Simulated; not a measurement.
# Al2F4H2O2: single points with varied inputs, part 2 of 2

Gaussian basis; the settings change from run to run. The steps go on from the part before.

### Step 7. revPBE0/STO-3G

Options: charge -1, multiplicity 2, the search for lower states set to light.

The input, in.yaml:

```yaml
crystal:
  periodic: [false, false, false]
  atoms:
    - {symbol: F, position_ang: [2.209791, -1.410840, -0.181599]}
    - {symbol: Al, position_ang: [0.731995, -1.075956, 0.450631]}
    - {symbol: F, position_ang: [0.147282, -2.054003, 1.632708]}
    - {symbol: O, position_ang: [0.452333, 0.675568, 0.878340]}
    - {symbol: Al, position_ang: [-0.731894, 1.076012, -0.450657]}
    - {symbol: F, position_ang: [-2.209718, 1.410864, 0.181547]}
    - {symbol: F, position_ang: [-0.147209, 2.054029, -1.632760]}
    - {symbol: O, position_ang: [-0.452289, -0.675530, -0.878317]}
    - {symbol: H, position_ang: [0.445472, 1.041494, 1.763190]}
    - {symbol: H, position_ang: [-0.445762, -1.041650, -1.763082]}
basis:
  gaussian: {orbitals: STO-3G}
total_charge: -1
magnetization: {spin_polarized: true, initial_magnetization: 1}
hamiltonian: {xc: {name: revPBE0}}
scf: {lower_state_search: light}
output: {forces: true}
```

Command:

```
$ dft run in.yaml --threads 4 --pin off --events-out ev --progress --plain --max-ram 11315MiB
```

Log (excerpt; [...] marks lines left out):

```text
Functional definition: revPBE0
  name "revPBE0"
  cite "Zhang & Yang, Phys. Rev. Lett. 80, 890 (1998) doi:10.1103/PhysRevLett.80.890"
  cite "Adamo & Barone, J. Chem. Phys. 110, 6158 (1999) doi:10.1063/1.478522"
  cite "Perdew, Burke & Ernzerhof, Phys. Rev. Lett. 77, 3865 (1996) doi:10.1103/PhysRevLett.77.3865"
[...]
667 factors; integrals over basis functions are off by at most 3.0e-5 eV
[...]
mean field -27807.86927566 eV, -1021.9203470298 hartree, gradient 2.7e-5 eV, S^2 0.752139; 0 other end points of the search recorded, 0 dependent functions left out
[...]
reference -27807.86929327 eV, -1021.9203476770 hartree; 41, 40 occupied and 9, 10 virtual orbitals, 667 factors
Total energy: -27807.86929327 eV, -1021.9203476770 hartree
Atom 0 at     2.209791    -1.410840    -0.181599 Å, force     1.343170    -0.604798    -0.242644 eV/Å
Atom 1 at     0.731995    -1.075956     0.450631 Å, force    -0.661405     0.972089    -0.406938 eV/Å
Atom 2 at     0.147282    -2.054003     1.632708 Å, force    -0.166429    -1.124915     0.966643 eV/Å
Atom 3 at     0.452333     0.675568     0.878340 Å, force     0.762333    -1.270880    -4.272617 eV/Å
Atom 4 at    -0.731894     1.076012    -0.450657 Å, force     0.661143    -0.972102     0.407331 eV/Å
Atom 5 at    -2.209718     1.410864     0.181547 Å, force    -1.342893     0.604527     0.242316 eV/Å
Atom 6 at    -0.147209     2.054029    -1.632760 Å, force     0.166438     1.125038    -0.967136 eV/Å
Atom 7 at    -0.452289    -0.675530    -0.878317 Å, force    -0.760207     1.272327     4.272618 eV/Å
Atom 8 at     0.445472     1.041494     1.763190 Å, force     0.063509     2.480288     5.818916 eV/Å
Atom 9 at    -0.445762    -1.041650    -1.763082 Å, force    -0.065660    -2.481573    -5.818491 eV/Å
Dipole moment:    -0.000046    -0.000041    -0.000021 e Å
```

Run time: 1.4 s. Hardware: 4 threads of Arm Neoverse V2, shared host.

Largest force 6.326 eV/Å, ⟨S²⟩ 0.752.

### Step 8. B97/6-31G*

Options: a point charge of -1.00 e beside it, the search for lower states set to off.

in.yaml, as its differences from that of step 7:

```diff
@@ -14,7 +14,4 @@
 basis:
-  gaussian: {orbitals: STO-3G}
-total_charge: -1
-magnetization: {spin_polarized: true, initial_magnetization: 1}
-hamiltonian: {xc: {name: revPBE0}}
-scf: {lower_state_search: light}
-output: {forces: true}
+  gaussian: {orbitals: "6-31G*", point_charges: [{charge: -1.00, position_ang: [6.360, -0.122, -0.375]}]}
+hamiltonian: {xc: {name: B97}}
+scf: {lower_state_search: off}
```

Same command.

Log (excerpt; [...] marks lines left out):

```text
Functional definition: B97
  name "B97"
  cite "Becke, J. Chem. Phys. 107, 8554 (1997) doi:10.1063/1.475007"
[...]
      + integral(e_c_pw_opposite_spin*poly(b97_u_opposite, cos0, cos1, cos2))
[...]
1144 factors; integrals over basis functions are off by at most 5.6e-4 eV
[...]
mean field -28193.20524360 eV, -1036.0811826615 hartree, gradient 9.6e-7 eV, S^2 0.000000; 0 other end points of the search recorded, 0 dependent functions left out
reference -28193.20528424 eV, -1036.0811841550 hartree; 40, 40 occupied and 92, 92 virtual orbitals, 1144 factors
Total energy: -28193.20528424 eV, -1036.0811841550 hartree
Checks for a lower state left out: stability, starts, cluster_reference, orbital_swaps, neighbouring_geometries, increment
```

Wall time 2.6 s (4 threads of Arm Neoverse V2, shared host).

### Step 9. BCCD(T)/STO-3G

Set apart from the defaults: multiplicity 3, restricted open-shell orbitals, relativity set to scalar, correlated electrons set to outside_noble_gas, high accuracy.

in.yaml, as its differences from that of step 8:

```diff
@@ -14,4 +14,6 @@
 basis:
-  gaussian: {orbitals: "6-31G*", point_charges: [{charge: -1.00, position_ang: [6.360, -0.122, -0.375]}]}
-hamiltonian: {xc: {name: B97}}
-scf: {lower_state_search: off}
+  gaussian: {orbitals: STO-3G}
+magnetization: {spin_polarized: false, initial_magnetization: 2}
+hamiltonian: {xc: {name: HF}, pseudopotentials: {relativity: scalar}}
+correlation: {method: bccd_t, electrons: outside_noble_gas}
+accuracy: high
```

Launched as before.

Log (excerpt; [...] marks lines left out):

```text
Functional definition: HF
  name "HF"
  cite "Fock, Z. Phys. 61, 126 (1930) doi:10.1007/BF01340294"
  parent pbe
[...]
1135 factors; integrals over basis functions are off by at most 3.1e-8 eV
[...]
mean field -27758.12446204 eV, -1020.0922588474 hartree, gradient 2.5e-8 eV, S^2 2.000000; 14 other end points of the search recorded, 0 dependent functions left out
[...]
determinant -27758.12446204 eV, -1020.0922588474 hartree, with singles and doubles -27763.31440971 eV, -1020.2829859063 hartree
determinant -27758.12437683 eV, -1020.0922557159 hartree, with singles and doubles -27763.31433948 eV, -1020.2829833254 hartree
determinant -27757.08902527 eV, -1020.0542072481 hartree, with singles and doubles -27762.49610126 eV, -1020.2529136256 hartree
determinant -27755.70168283 eV, -1020.0032233537 hartree, with singles and doubles -27762.75498257 eV, -1020.2624273382 hartree
[...]
determinant -27754.44351110 eV, -1019.9569863953 hartree, with singles and doubles -27762.47842867 eV, -1020.2522641700 hartree
determinant -27758.12446204 eV, -1020.0922588474 hartree, with singles and doubles -27763.35642980 eV, -1020.2845301162 hartree
determinant -27758.12437683 eV, -1020.0922557159 hartree, with singles and doubles -27763.35636443 eV, -1020.2845277139 hartree
16 core orbitals not correlated: weight in the atoms' cores, before any rotation towards them, 1.000 or more for the frozen orbitals, at most 0.000 for the correlated occupied ones
reference -27758.12446204 eV, -1020.0922588474 hartree; 25, 23 occupied and 9, 11 virtual orbitals, 1135 factors
second order -4.26559758 eV of doubles, -0.03450286 eV of singles
cycle   1  -5.20433089 eV  change    2.8e-2 eV  update   3.4e-2
[...]
cycle  93  -5.20025746 eV  change   3.9e-10 eV  update   1.2e-9
perturbative correction -0.37656666 eV, -0.0138385697 hartree
Total energy: -27763.70128616 eV, -1020.2972033537 hartree
Relativity: scalar
```

Wall time 32 s (4 threads of Arm Neoverse V2, shared host).

### Step 10. wB97M-V/6-31G*

This run has unrestricted orbitals, density fitting with def2-universal-jkfit, the search for lower states set to off.

in.yaml, as its differences from that of step 9:

```diff
@@ -14,6 +14,6 @@
 basis:
-  gaussian: {orbitals: STO-3G}
-magnetization: {spin_polarized: false, initial_magnetization: 2}
-hamiltonian: {xc: {name: HF}, pseudopotentials: {relativity: scalar}}
-correlation: {method: bccd_t, electrons: outside_noble_gas}
-accuracy: high
+  gaussian: {orbitals: "6-31G*", fitting: {mean_field: def2-universal-jkfit}}
+magnetization: {spin_polarized: true, initial_magnetization: 0}
+hamiltonian: {xc: {name: wB97M-V}}
+scf: {lower_state_search: off}
+output: {forces: true}
```

Same command.

Log (excerpt; [...] marks lines left out):

```text
Functional definition: wB97M-V
  name "wB97M-V"
  cite "Mardirossian & Head-Gordon, J. Chem. Phys. 144, 214110 (2016) doi:10.1063/1.4952647"
  cite "Becke, J. Chem. Phys. 107, 8554 (1997) doi:10.1063/1.475007"
  cite "Vydrov & Van Voorhis, J. Chem. Phys. 133, 244103 (2010) doi:10.1063/1.3521275"
  # Of w^i u^j: cxij and so on, Table III.
[...]
  gx(w, u) = 1 - cx + cx01*u + cx10*w
  gss(w, u) = css00 + css04*u^4 + css10*w + css20*w^2 + css43*w^4*u^3
  gos(w, u) = cos00 + cos10*w + (cos20 + cos21*u)*w^2 + (cos60 + cos61*u)*w^6
[...]
      + integral(e_c_pw_mod_opposite_spin*gos(b97_w_opposite, b97_u_opposite)) + vv10(b, c)
[...]
754 factors; integrals over basis functions are off by at most 3.6e-2 eV
754 factors; integrals over basis functions are off by at most 3.9e-7 eV
[...]
Atom 1 at     0.731995    -1.075956     0.450631 Å, force     0.132204    -0.195020     0.081655 eV/Å
Atom 2 at     0.147282    -2.054003     1.632708 Å, force    -0.091221    -0.199869     0.218084 eV/Å
Atom 3 at     0.452333     0.675568     0.878340 Å, force     0.208361     0.119371    -0.053407 eV/Å
Atom 4 at    -0.731894     1.076012    -0.450657 Å, force    -0.132855     0.194627    -0.081537 eV/Å
Atom 5 at    -2.209718     1.410864     0.181547 Å, force    -0.281536     0.079900     0.100910 eV/Å
Atom 6 at    -0.147209     2.054029    -1.632760 Å, force     0.091398     0.200043    -0.218147 eV/Å
Atom 7 at    -0.452289    -0.675530    -0.878317 Å, force    -0.208069    -0.119104     0.053571 eV/Å
Atom 8 at     0.445472     1.041494     1.763190 Å, force    -0.009191     0.164380     0.407412 eV/Å
Atom 9 at    -0.445762    -1.041650    -1.763082 Å, force     0.009129    -0.164505    -0.407608 eV/Å
Dipole moment:    -0.000078    -0.000040     0.000031 e Å
Checks for a lower state left out: stability, starts, cluster_reference, orbital_swaps, neighbouring_geometries, increment
```

Wall time 9.5 s (4 threads of Arm Neoverse V2, shared host).

Largest force 0.440 eV/Å, dipole 0.00 D, ⟨S²⟩ 0.000.

### Step 11. All runs side by side

```
              level  charge  multiplicity               geometry  functions  energy (eV)     time
PBE0-DH/aug-cc-pVTZ       0             1                relaxed        422   -28186.842  4.9 min
 revPBE0/def2-TZVPP       0             3                relaxed        298   -28190.212     81 s
     B97M-V/pcseg-2       1             2                 shaken        276   -28187.665  1.9 min
 r2SCANh/cc-pVTZ-DK      -1             2                relaxed        276   -28235.659     52 s
     SVWN5/def2-SVP       0             1                 shaken        130   -28031.060    1.5 s
     revPBE0/STO-3G      -1             2                relaxed         50   -27807.869    1.4 s
         B97/6-31G*       0             1  relaxed, point charge        132   -28193.205    2.6 s
     BCCD(T)/STO-3G       0             3                relaxed         50   -27763.701     32 s
     wB97M-V/6-31G*       0             1                relaxed        132   -28196.378    9.5 s
```

### Step 12. Summary of results

This closing draws on all 2 parts.

| quantity | value |
| --- | --- |
| runs | 9 |
| quickest | revPBE0/STO-3G, 1.4 s |
| slowest | PBE0-DH/aug-cc-pVTZ, 4.9 min |
| spread of total energies, same state and geometry | 9.5 eV |
| dipole, same state and geometry | 0.00 to 0.00 D |

What this shows: PBE0-DH/aug-cc-pVTZ took 201 times as long as revPBE0/STO-3G. The jobs differ in tasks and options as well as level. The totals spread over 10 eV; they can't be compared across methods or bases. At the PBE0-D4/def2-TZVP geometry and in the same state, the sound runs without point charges leave forces up to 0.44 eV/Å (wB97M-V/6-31G*), against 2.8 eV/Å where the atoms were moved.
